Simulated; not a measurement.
# AlAs+ (quartet): PBE, BLYP, r2SCAN, B97M-V, PBE0, B3LYP, wB97M-V, B2PLYP over vertical gaps between states, def2-QZVPP

Aim: run AlAs+ (quartet) with these functionals over vertical gaps between states, and hold them against the top wave-function level at the same points.

Method: def2-QZVPP, all electrons in the functionals, frozen cores in the correlation of double hybrids and RPA; program: unnamed code, Gaussian basis.

Plan: PBE, BLYP, r2SCAN, B97M-V, PBE0, B3LYP, wB97M-V, B2PLYP, at charge 1, quartet; charge 1, doublet; charge 1, sextet.

6 further runs of the same task are left out: 6 set aside as unsound or not needed.

**1. The system**

The geometry is a PBE0/def2-TZVP stationary point (not a proven minimum). No spin-orbit coupling is included. The filled d shell of As may be among the frozen orbitals whatever the setting's name suggests; the logs give the count.

2 atoms, charge 1, spin multiplicity 4.

Atoms are counted from 1 here; the program's logs count them from 0.

Bond lengths: Al1–As2 2.582 Å.

No dispersion term is added; B97M-V, wB97M-V hold VV10 nonlocal correlation. B3LYP takes the VWN-RPA correlation.

The geometry shown and the zero of energy belong to the point charge 1, quartet. The yardstick, RCCSD(T), and other wave-function levels (R restricted, U unrestricted, valence and pair active spaces) come from earlier runs.

**2. PBE, charge 1, quartet**

in.yaml

```yaml
crystal:
  periodic: [false, false, false]
  atoms:
    - {symbol: Al, position_ang: [0.000000, 0.000000, 0.000000]}
    - {symbol: As, position_ang: [0.000000, 0.000000, 2.582200]}
basis:
  gaussian: {orbitals: "def2-QZVPP.json"}
total_charge: 1
magnetization: {spin_polarized: true, initial_magnetization: 3}
hamiltonian: {xc: {name: PBE}}
output: {orbitals: {seedname: orbitals}}
```

Started as:

```console
dft run in.yaml --threads 1 --pin off --events-out ev --progress --plain --max-ram 2393MiB
```

Output:

```text
Functional definition: PBE
  name "PBE"
  cite "Perdew, Burke & Ernzerhof, Phys. Rev. Lett. 77, 3865 (1996) doi:10.1103/PhysRevLett.77.3865"
  parent pbe
  parameter kappa = 0.804
  parameter beta = 0.06672455060314922
  exchange = pbe_x(kappa = kappa, mu = beta*pi^2/3)
  correlation = pbe_c(beta = beta)
833 factors; their error is unknown
mean field evaluation 1: about -67414.7594 eV, gradient 1.9e1 eV
mean field evaluation 2: about -67386.8707 eV, gradient 5.2e1 eV
mean field evaluation 4: about -67417.9846 eV, gradient 4.8e0 eV
mean field evaluation 8: about -67418.1175 eV, gradient 2.3e-2 eV
mean field evaluation 16: about -67418.1119 eV, gradient 2.0e-5 eV
mean field -67418.11194857 eV, -2477.5699164723 hartree, gradient 1.9e-5 eV, S^2 3.755362; 0 other end points of the search recorded, 0 dependent functions left out
reference -67418.11198923 eV, -2477.5699179666 hartree; 24, 21 occupied and 135, 138 virtual orbitals, 833 factors
Total energy: -67418.11198923 eV, -2477.5699179666 hartree
```

Run time: 4.6 s. Hardware: 1 thread of Arm Neoverse V1, shared host.

From the report: ⟨S²⟩ of the determinant 3.755 (pure quartet: 3.75).

**3. PBE, charge 1, doublet**

in.yaml, as its differences from that of step 2:

```diff
@@ -8,3 +8,3 @@
 total_charge: 1
-magnetization: {spin_polarized: true, initial_magnetization: 3}
+magnetization: {spin_polarized: true, initial_magnetization: 1}
 hamiltonian: {xc: {name: PBE}}
```

The command is unchanged.

Output, shortened:

```text
Functional definition: PBE
  name "PBE"
  cite "Perdew, Burke & Ernzerhof, Phys. Rev. Lett. 77, 3865 (1996) doi:10.1103/PhysRevLett.77.3865"
  parent pbe
[...]
833 factors; their error is unknown
[...]
mean field -67417.74702946 eV, -2477.5565059425 hartree, gradient 9.2e-6 eV, S^2 1.761140; 11 other end points of the search recorded, 0 dependent functions left out
reference -67417.74706827 eV, -2477.5565073687 hartree; 23, 22 occupied and 136, 137 virtual orbitals, 833 factors
Total energy: -67417.74706827 eV, -2477.5565073687 hartree
```

It took 39 s on 1 thread of Arm Neoverse V1, shared host; peak memory 0.35 GiB.

From the report: ⟨S²⟩ of the determinant 1.761 (pure doublet: 0.75). The determinant is far from a pure spin state, so its energy mixes those of several spin states (harmless only where they are near-degenerate, as at dissociation).

From charge 1, quartet: +8.4 kcal/mol.

**4. PBE, charge 1, sextet**

in.yaml, as its differences from that of step 3:

```diff
@@ -8,3 +8,3 @@
 total_charge: 1
-magnetization: {spin_polarized: true, initial_magnetization: 1}
+magnetization: {spin_polarized: true, initial_magnetization: 5}
 hamiltonian: {xc: {name: PBE}}
```

The command is unchanged.

Output:

```text
Functional definition: PBE
  name "PBE"
  cite "Perdew, Burke & Ernzerhof, Phys. Rev. Lett. 77, 3865 (1996) doi:10.1103/PhysRevLett.77.3865"
  parent pbe
  parameter kappa = 0.804
  parameter beta = 0.06672455060314922
  exchange = pbe_x(kappa = kappa, mu = beta*pi^2/3)
  correlation = pbe_c(beta = beta)
833 factors; their error is unknown
mean field evaluation 1: about -67412.1715 eV, gradient 1.3e1 eV
mean field evaluation 2: about -67411.7518 eV, gradient 1.7e1 eV
mean field evaluation 4: about -67413.3969 eV, gradient 1.2e0 eV
mean field evaluation 8: about -67413.3959 eV, gradient 1.7e-2 eV
mean field evaluation 16: about -67413.3740 eV, gradient 2.0e0 eV
mean field -67413.39589857 eV, -2477.3966048314 hartree, gradient 2.9e-5 eV, S^2 8.750720; 1 other end points of the search recorded, 0 dependent functions left out
reference -67413.39594620 eV, -2477.3966065817 hartree; 25, 20 occupied and 134, 139 virtual orbitals, 833 factors
Total energy: -67413.39594620 eV, -2477.3966065817 hartree
```

Wall time 6 s (1 thread of Arm Neoverse V1, shared host); peak memory 0.27 GiB.

From the report: ⟨S²⟩ of the determinant 8.751 (pure sextet: 8.75).

From charge 1, quartet: +108.8 kcal/mol.

**5. BLYP, charge 1, quartet**

in.yaml, as its differences from that of step 4:

```diff
@@ -8,4 +8,3 @@
 total_charge: 1
-magnetization: {spin_polarized: true, initial_magnetization: 5}
-hamiltonian: {xc: {name: PBE}}
-output: {orbitals: {seedname: orbitals}}
+magnetization: {spin_polarized: true, initial_magnetization: 3}
+hamiltonian: {xc: {name: BLYP}}
```

The command is unchanged.

Output:

```text
Functional definition: BLYP
  name "BLYP"
  cite "Becke, Phys. Rev. A 38, 3098 (1988) doi:10.1103/PhysRevA.38.3098"
  cite "Lee, Yang & Parr, Phys. Rev. B 37, 785 (1988) doi:10.1103/PhysRevB.37.785"
  parameter beta = 0.0042
  parameter a = 0.04918
  parameter b = 0.132
  parameter c = 0.2533
  parameter d = 0.349
  exchange = b88_x(beta = beta)
  correlation = lyp_c(a = a, b = b, c = c, d = d)
833 factors; their error is unknown
mean field evaluation 1: about -67429.1160 eV, gradient 1.9e1 eV
mean field evaluation 2: about -67399.1519 eV, gradient 5.3e1 eV
mean field evaluation 4: about -67432.5681 eV, gradient 4.9e0 eV
mean field evaluation 8: about -67432.7037 eV, gradient 2.4e-2 eV
mean field evaluation 16: about -67432.6982 eV, gradient 1.4e-5 eV
mean field -67432.69821795 eV, -2478.1059519853 hartree, gradient 1.3e-5 eV, S^2 3.753765; 0 other end points of the search recorded, 0 dependent functions left out
reference -67432.69848118 eV, -2478.1059616586 hartree; 24, 21 occupied and 135, 138 virtual orbitals, 833 factors
Total energy: -67432.69848118 eV, -2478.1059616586 hartree
```

It took 4.9 s on 1 thread of Arm Neoverse V1, shared host.

From the report: ⟨S²⟩ of the determinant 3.754 (pure quartet: 3.75).

**6. BLYP, charge 1, doublet**

in.yaml, as its differences from that of step 5:

```diff
@@ -8,3 +8,3 @@
 total_charge: 1
-magnetization: {spin_polarized: true, initial_magnetization: 3}
+magnetization: {spin_polarized: true, initial_magnetization: 1}
 hamiltonian: {xc: {name: BLYP}}
```

Same command.

Output, shortened:

```text
Functional definition: BLYP
  name "BLYP"
  cite "Becke, Phys. Rev. A 38, 3098 (1988) doi:10.1103/PhysRevA.38.3098"
  cite "Lee, Yang & Parr, Phys. Rev. B 37, 785 (1988) doi:10.1103/PhysRevB.37.785"
[...]
833 factors; their error is unknown
[...]
mean field -67432.39814586 eV, -2478.0949245394 hartree, gradient 6.3e-6 eV, S^2 1.757685; 14 other end points of the search recorded, 0 dependent functions left out
reference -67432.39840793 eV, -2478.0949341702 hartree; 23, 22 occupied and 136, 137 virtual orbitals, 833 factors
Total energy: -67432.39840793 eV, -2478.0949341702 hartree
```

Run time: 48 s. Hardware: 1 thread of Arm Neoverse V1, shared host; peak memory 0.36 GiB.

From the report: ⟨S²⟩ of the determinant 1.758 (pure doublet: 0.75). The determinant is far from a pure spin state, so its energy mixes those of several spin states (harmless only where they are near-degenerate, as at dissociation).

From charge 1, quartet: +6.9 kcal/mol.

**7. BLYP, charge 1, sextet**

in.yaml, as its differences from that of step 6:

```diff
@@ -8,3 +8,3 @@
 total_charge: 1
-magnetization: {spin_polarized: true, initial_magnetization: 1}
+magnetization: {spin_polarized: true, initial_magnetization: 5}
 hamiltonian: {xc: {name: BLYP}}
```

Launched as before.

Output:

```text
Functional definition: BLYP
  name "BLYP"
  cite "Becke, Phys. Rev. A 38, 3098 (1988) doi:10.1103/PhysRevA.38.3098"
  cite "Lee, Yang & Parr, Phys. Rev. B 37, 785 (1988) doi:10.1103/PhysRevB.37.785"
  parameter beta = 0.0042
  parameter a = 0.04918
  parameter b = 0.132
  parameter c = 0.2533
  parameter d = 0.349
  exchange = b88_x(beta = beta)
  correlation = lyp_c(a = a, b = b, c = c, d = d)
833 factors; their error is unknown
mean field evaluation 1: about -67426.3759 eV, gradient 1.3e1 eV
mean field evaluation 2: about -67425.8329 eV, gradient 1.7e1 eV
mean field evaluation 4: about -67427.6516 eV, gradient 1.2e0 eV
mean field evaluation 8: about -67427.6508 eV, gradient 2.2e-2 eV
mean field evaluation 16: about -67427.6511 eV, gradient 2.5e-2 eV
mean field -67427.65082365 eV, -2477.9204636660 hartree, gradient 6.9e-5 eV, S^2 8.750533; 1 other end points of the search recorded, 0 dependent functions left out
reference -67427.65110518 eV, -2477.9204740120 hartree; 25, 20 occupied and 134, 139 virtual orbitals, 833 factors
Total energy: -67427.65110518 eV, -2477.9204740120 hartree
```

It took 7.5 s on 1 thread of Arm Neoverse V1, shared host; peak memory 0.27 GiB.

From the report: ⟨S²⟩ of the determinant 8.751 (pure sextet: 8.75).

From charge 1, quartet: +116.4 kcal/mol.

**8. r2SCAN, charge 1, quartet**

in.yaml, as its differences from that of step 7:

```diff
@@ -8,3 +8,3 @@
 total_charge: 1
-magnetization: {spin_polarized: true, initial_magnetization: 5}
-hamiltonian: {xc: {name: BLYP}}
+magnetization: {spin_polarized: true, initial_magnetization: 3}
+hamiltonian: {xc: {name: r2SCAN}}
```

Launched as before.

Output:

```text
Functional definition: r2SCAN
  name "r2SCAN"
  cite "Furness, Kaplan, Ning, Perdew & Sun, J. Phys. Chem. Lett. 11, 8208 (2020) doi:10.1021/acs.jpclett.0c02405"
  cite "Furness, Kaplan, Ning, Perdew & Sun, J. Phys. Chem. Lett. 11, 9248 (2020) doi:10.1021/acs.jpclett.0c03077"
  parent r2scan
  parameter k0 = 0.174
  parameter k1 = 0.065
  parameter a1 = 4.9479
  exchange = r2scan_x(k0 = k0, k1 = k1, a1 = a1)
  correlation = r2scan_c
833 factors; their error is unknown
mean field evaluation 1: about -67426.6260 eV, gradient 1.8e1 eV
mean field evaluation 2: about -67403.5971 eV, gradient 5.0e1 eV
mean field evaluation 4: about -67429.5696 eV, gradient 4.2e0 eV
mean field evaluation 8: about -67429.6871 eV, gradient 2.3e-2 eV
mean field evaluation 16: about -67429.6797 eV, gradient 8.1e-5 eV
mean field -67429.67969105 eV, -2477.9950231677 hartree, gradient 8.1e-5 eV, S^2 3.765121; 0 other end points of the search recorded, 0 dependent functions left out
reference -67429.67970683 eV, -2477.9950237475 hartree; 24, 21 occupied and 135, 138 virtual orbitals, 833 factors
Total energy: -67429.67970683 eV, -2477.9950237475 hartree
```

Wall time 12 s (1 thread of Arm Neoverse V1, shared host).

From the report: ⟨S²⟩ of the determinant 3.765 (pure quartet: 3.75).

**9. r2SCAN, charge 1, doublet**

in.yaml, as its differences from that of step 8:

```diff
@@ -8,3 +8,3 @@
 total_charge: 1
-magnetization: {spin_polarized: true, initial_magnetization: 3}
+magnetization: {spin_polarized: true, initial_magnetization: 1}
 hamiltonian: {xc: {name: r2SCAN}}
```

Launched as before.

Output, shortened:

```text
Functional definition: r2SCAN
  name "r2SCAN"
  cite "Furness, Kaplan, Ning, Perdew & Sun, J. Phys. Chem. Lett. 11, 8208 (2020) doi:10.1021/acs.jpclett.0c02405"
  cite "Furness, Kaplan, Ning, Perdew & Sun, J. Phys. Chem. Lett. 11, 9248 (2020) doi:10.1021/acs.jpclett.0c03077"
  parent r2scan
[...]
833 factors; their error is unknown
[...]
mean field -67429.36876668 eV, -2477.9835969079 hartree, gradient 2.2e-5 eV, S^2 1.779681; 10 other end points of the search recorded, 0 dependent functions left out
reference -67429.36878226 eV, -2477.9835974803 hartree; 23, 22 occupied and 136, 137 virtual orbitals, 833 factors
Total energy: -67429.36878226 eV, -2477.9835974803 hartree
```

Run time: 91 s. Hardware: 1 thread of Arm Neoverse V1, shared host; peak memory 0.4 GiB.

From the report: ⟨S²⟩ of the determinant 1.780 (pure doublet: 0.75). The determinant is far from a pure spin state, so its energy mixes those of several spin states (harmless only where they are near-degenerate, as at dissociation).

From charge 1, quartet: +7.2 kcal/mol.

**10. r2SCAN, charge 1, sextet**

in.yaml, as its differences from that of step 9:

```diff
@@ -8,3 +8,3 @@
 total_charge: 1
-magnetization: {spin_polarized: true, initial_magnetization: 1}
+magnetization: {spin_polarized: true, initial_magnetization: 5}
 hamiltonian: {xc: {name: r2SCAN}}
```

Launched as before.

Output:

```text
Functional definition: r2SCAN
  name "r2SCAN"
  cite "Furness, Kaplan, Ning, Perdew & Sun, J. Phys. Chem. Lett. 11, 8208 (2020) doi:10.1021/acs.jpclett.0c02405"
  cite "Furness, Kaplan, Ning, Perdew & Sun, J. Phys. Chem. Lett. 11, 9248 (2020) doi:10.1021/acs.jpclett.0c03077"
  parent r2scan
  parameter k0 = 0.174
  parameter k1 = 0.065
  parameter a1 = 4.9479
  exchange = r2scan_x(k0 = k0, k1 = k1, a1 = a1)
  correlation = r2scan_c
833 factors; their error is unknown
mean field evaluation 1: about -67424.2955 eV, gradient 1.3e1 eV
mean field evaluation 2: about -67424.3675 eV, gradient 1.6e1 eV
mean field evaluation 4: about -67425.3790 eV, gradient 9.1e-1 eV
mean field evaluation 8: about -67425.3742 eV, gradient 1.6e-2 eV
mean field evaluation 16: about -67425.3091 eV, gradient 2.8e0 eV
mean field -67425.37421603 eV, -2477.8367998789 hartree, gradient 7.4e-5 eV, S^2 8.751392; 1 other end points of the search recorded, 0 dependent functions left out
reference -67425.37423491 eV, -2477.8368005727 hartree; 25, 20 occupied and 134, 139 virtual orbitals, 833 factors
Total energy: -67425.37423491 eV, -2477.8368005727 hartree
```

Run time: 15 s. Hardware: 1 thread of Arm Neoverse V1, shared host; peak memory 0.3 GiB.

From the report: ⟨S²⟩ of the determinant 8.751 (pure sextet: 8.75).

From charge 1, quartet: +99.3 kcal/mol.

**11. B97M-V, charge 1, quartet**

in.yaml, as its differences from that of step 10:

```diff
@@ -8,3 +8,3 @@
 total_charge: 1
-magnetization: {spin_polarized: true, initial_magnetization: 5}
-hamiltonian: {xc: {name: r2SCAN}}
+magnetization: {spin_polarized: true, initial_magnetization: 3}
+hamiltonian: {xc: {name: B97M-V}}
```

The command is unchanged.

Output, shortened:

```text
Functional definition: B97M-V
  name "B97M-V"
  cite "Mardirossian & Head-Gordon, J. Chem. Phys. 142, 074111 (2015) doi:10.1063/1.4907719"
  cite "Becke, J. Chem. Phys. 107, 8554 (1997) doi:10.1063/1.475007"
  cite "Vydrov & Van Voorhis, J. Chem. Phys. 133, 244103 (2010) doi:10.1063/1.3521275"
  # Of w^i u^j: cxij and so on, Table III.
[...]
  gx(w, u) = cx00 + cx01*u + cx02*u^2 + (cx10 + cx11*u)*w
  gss(w, u) = css00 + css02*u^2 + css10*w + (css32*w^3 + css42*w^4)*u^2
  gos(w, u) = cos00 + cos01*u + cos03*u^3 + cos10*w + cos32*w^3*u^2
[...]
      + integral(e_c_pw_mod_opposite_spin*gos(b97_w_opposite, b97_u_opposite)) + vv10(b, c)
833 factors; their error is unknown
[...]
mean field -67417.74670080 eV, -2477.5564938643 hartree, gradient 5.6e-5 eV, S^2 3.757959; 0 other end points of the search recorded, 0 dependent functions left out
reference -67417.74675787 eV, -2477.5564959615 hartree; 24, 21 occupied and 135, 138 virtual orbitals, 833 factors
Total energy: -67417.74675787 eV, -2477.5564959615 hartree
```

Wall time 17 s (1 thread of Arm Neoverse V1, shared host); peak memory 0.28 GiB.

From the report: ⟨S²⟩ of the determinant 3.758 (pure quartet: 3.75).

**12. B97M-V, charge 1, doublet**

in.yaml, as its differences from that of step 11:

```diff
@@ -8,3 +8,3 @@
 total_charge: 1
-magnetization: {spin_polarized: true, initial_magnetization: 3}
+magnetization: {spin_polarized: true, initial_magnetization: 1}
 hamiltonian: {xc: {name: B97M-V}}
```

The command is unchanged.

Output, shortened:

```text
Functional definition: B97M-V
  name "B97M-V"
  cite "Mardirossian & Head-Gordon, J. Chem. Phys. 142, 074111 (2015) doi:10.1063/1.4907719"
  cite "Becke, J. Chem. Phys. 107, 8554 (1997) doi:10.1063/1.475007"
  cite "Vydrov & Van Voorhis, J. Chem. Phys. 133, 244103 (2010) doi:10.1063/1.3521275"
  # Of w^i u^j: cxij and so on, Table III.
[...]
  gx(w, u) = cx00 + cx01*u + cx02*u^2 + (cx10 + cx11*u)*w
  gss(w, u) = css00 + css02*u^2 + css10*w + (css32*w^3 + css42*w^4)*u^2
  gos(w, u) = cos00 + cos01*u + cos03*u^3 + cos10*w + cos32*w^3*u^2
[...]
      + integral(e_c_pw_mod_opposite_spin*gos(b97_w_opposite, b97_u_opposite)) + vv10(b, c)
833 factors; their error is unknown
[...]
mean field -67417.34967011 eV, -2477.5419032558 hartree, gradient 1.1e-5 eV, S^2 1.766265; 11 other end points of the search recorded, 0 dependent functions left out
reference -67417.34972605 eV, -2477.5419053116 hartree; 23, 22 occupied and 136, 137 virtual orbitals, 833 factors
Total energy: -67417.34972605 eV, -2477.5419053116 hartree
```

Run time: 2.6 min. Hardware: 1 thread of Arm Neoverse V1, shared host; peak memory 0.47 GiB.

From the report: ⟨S²⟩ of the determinant 1.766 (pure doublet: 0.75). The determinant is far from a pure spin state, so its energy mixes those of several spin states (harmless only where they are near-degenerate, as at dissociation).

From charge 1, quartet: +9.2 kcal/mol.

**13. B97M-V, charge 1, sextet**

in.yaml, as its differences from that of step 12:

```diff
@@ -8,3 +8,3 @@
 total_charge: 1
-magnetization: {spin_polarized: true, initial_magnetization: 1}
+magnetization: {spin_polarized: true, initial_magnetization: 5}
 hamiltonian: {xc: {name: B97M-V}}
```

Launched as before.

Output, shortened:

```text
Functional definition: B97M-V
  name "B97M-V"
  cite "Mardirossian & Head-Gordon, J. Chem. Phys. 142, 074111 (2015) doi:10.1063/1.4907719"
  cite "Becke, J. Chem. Phys. 107, 8554 (1997) doi:10.1063/1.475007"
  cite "Vydrov & Van Voorhis, J. Chem. Phys. 133, 244103 (2010) doi:10.1063/1.3521275"
  # Of w^i u^j: cxij and so on, Table III.
[...]
  gx(w, u) = cx00 + cx01*u + cx02*u^2 + (cx10 + cx11*u)*w
  gss(w, u) = css00 + css02*u^2 + css10*w + (css32*w^3 + css42*w^4)*u^2
  gos(w, u) = cos00 + cos01*u + cos03*u^3 + cos10*w + cos32*w^3*u^2
[...]
      + integral(e_c_pw_mod_opposite_spin*gos(b97_w_opposite, b97_u_opposite)) + vv10(b, c)
833 factors; their error is unknown
[...]
mean field -67412.97552085 eV, -2477.3811562352 hartree, gradient 4.2e-5 eV, S^2 8.751857; 1 other end points of the search recorded, 0 dependent functions left out
reference -67412.97558726 eV, -2477.3811586759 hartree; 25, 20 occupied and 134, 139 virtual orbitals, 833 factors
Total energy: -67412.97558726 eV, -2477.3811586759 hartree
```

It took 28 s on 1 thread of Arm Neoverse V1, shared host; peak memory 0.37 GiB.

From the report: ⟨S²⟩ of the determinant 8.752 (pure sextet: 8.75).

From charge 1, quartet: +110.0 kcal/mol.

**14. PBE0, charge 1, quartet**

in.yaml, as its differences from that of step 13:

```diff
@@ -8,3 +8,4 @@
 total_charge: 1
-magnetization: {spin_polarized: true, initial_magnetization: 5}
-hamiltonian: {xc: {name: B97M-V}}
+magnetization: {spin_polarized: true, initial_magnetization: 3}
+hamiltonian: {xc: {name: PBE0}}
+output: {orbitals: {seedname: orbitals}}
```

Launched as before.

Output:

```text
Functional definition: PBE0
  name "PBE0"
  cite "Adamo & Barone, J. Chem. Phys. 110, 6158 (1999) doi:10.1063/1.478522"
  cite "Perdew, Burke & Ernzerhof, Phys. Rev. Lett. 77, 3865 (1996) doi:10.1103/PhysRevLett.77.3865"
  parent pbe
  parameter a = 0.25
  parameter kappa = 0.804
  parameter beta = 0.06672455060314922
  exchange = (1 - a)*pbe_x(kappa = kappa, mu = beta*pi^2/3) + a*exact_x
  correlation = pbe_c(beta = beta)
957 factors; their error is unknown
mean field evaluation 1: about -67417.8364 eV, gradient 1.6e1 eV
mean field evaluation 2: about -67413.7879 eV, gradient 3.0e1 eV
mean field evaluation 4: about -67420.1658 eV, gradient 1.6e0 eV
mean field evaluation 8: about -67420.3293 eV, gradient 3.5e-2 eV
mean field evaluation 16: about -67420.3293 eV, gradient 6.0e-5 eV
mean field -67420.32926705 eV, -2477.6514014236 hartree, gradient 6.0e-5 eV, S^2 3.761827; 0 other end points of the search recorded, 0 dependent functions left out
reference -67420.32929734 eV, -2477.6514025365 hartree; 24, 21 occupied and 135, 138 virtual orbitals, 957 factors
Total energy: -67420.32929734 eV, -2477.6514025365 hartree
```

Wall time 7.5 s (1 thread of Arm Neoverse V1, shared host); peak memory 0.35 GiB.

From the report: ⟨S²⟩ of the determinant 3.762 (pure quartet: 3.75).

**15. PBE0, charge 1, doublet**

in.yaml, as its differences from that of step 14:

```diff
@@ -8,3 +8,3 @@
 total_charge: 1
-magnetization: {spin_polarized: true, initial_magnetization: 3}
+magnetization: {spin_polarized: true, initial_magnetization: 1}
 hamiltonian: {xc: {name: PBE0}}
```

The command is unchanged.

Output, shortened:

```text
Functional definition: PBE0
  name "PBE0"
  cite "Adamo & Barone, J. Chem. Phys. 110, 6158 (1999) doi:10.1063/1.478522"
  cite "Perdew, Burke & Ernzerhof, Phys. Rev. Lett. 77, 3865 (1996) doi:10.1103/PhysRevLett.77.3865"
  parent pbe
[...]
957 factors; their error is unknown
[...]
mean field -67419.96102371 eV, -2477.6378687305 hartree, gradient 4.7e-6 eV, S^2 1.771852; 5 other end points of the search recorded, 0 dependent functions left out
reference -67419.96105278 eV, -2477.6378697987 hartree; 23, 22 occupied and 136, 137 virtual orbitals, 957 factors
Total energy: -67419.96105278 eV, -2477.6378697987 hartree
```

Wall time 45 s (1 thread of Arm Neoverse V1, shared host); peak memory 0.48 GiB.

From the report: ⟨S²⟩ of the determinant 1.772 (pure doublet: 0.75). The determinant is far from a pure spin state, so its energy mixes those of several spin states (harmless only where they are near-degenerate, as at dissociation).

From charge 1, quartet: +8.5 kcal/mol.

(Part 1 of 2 ends here.)
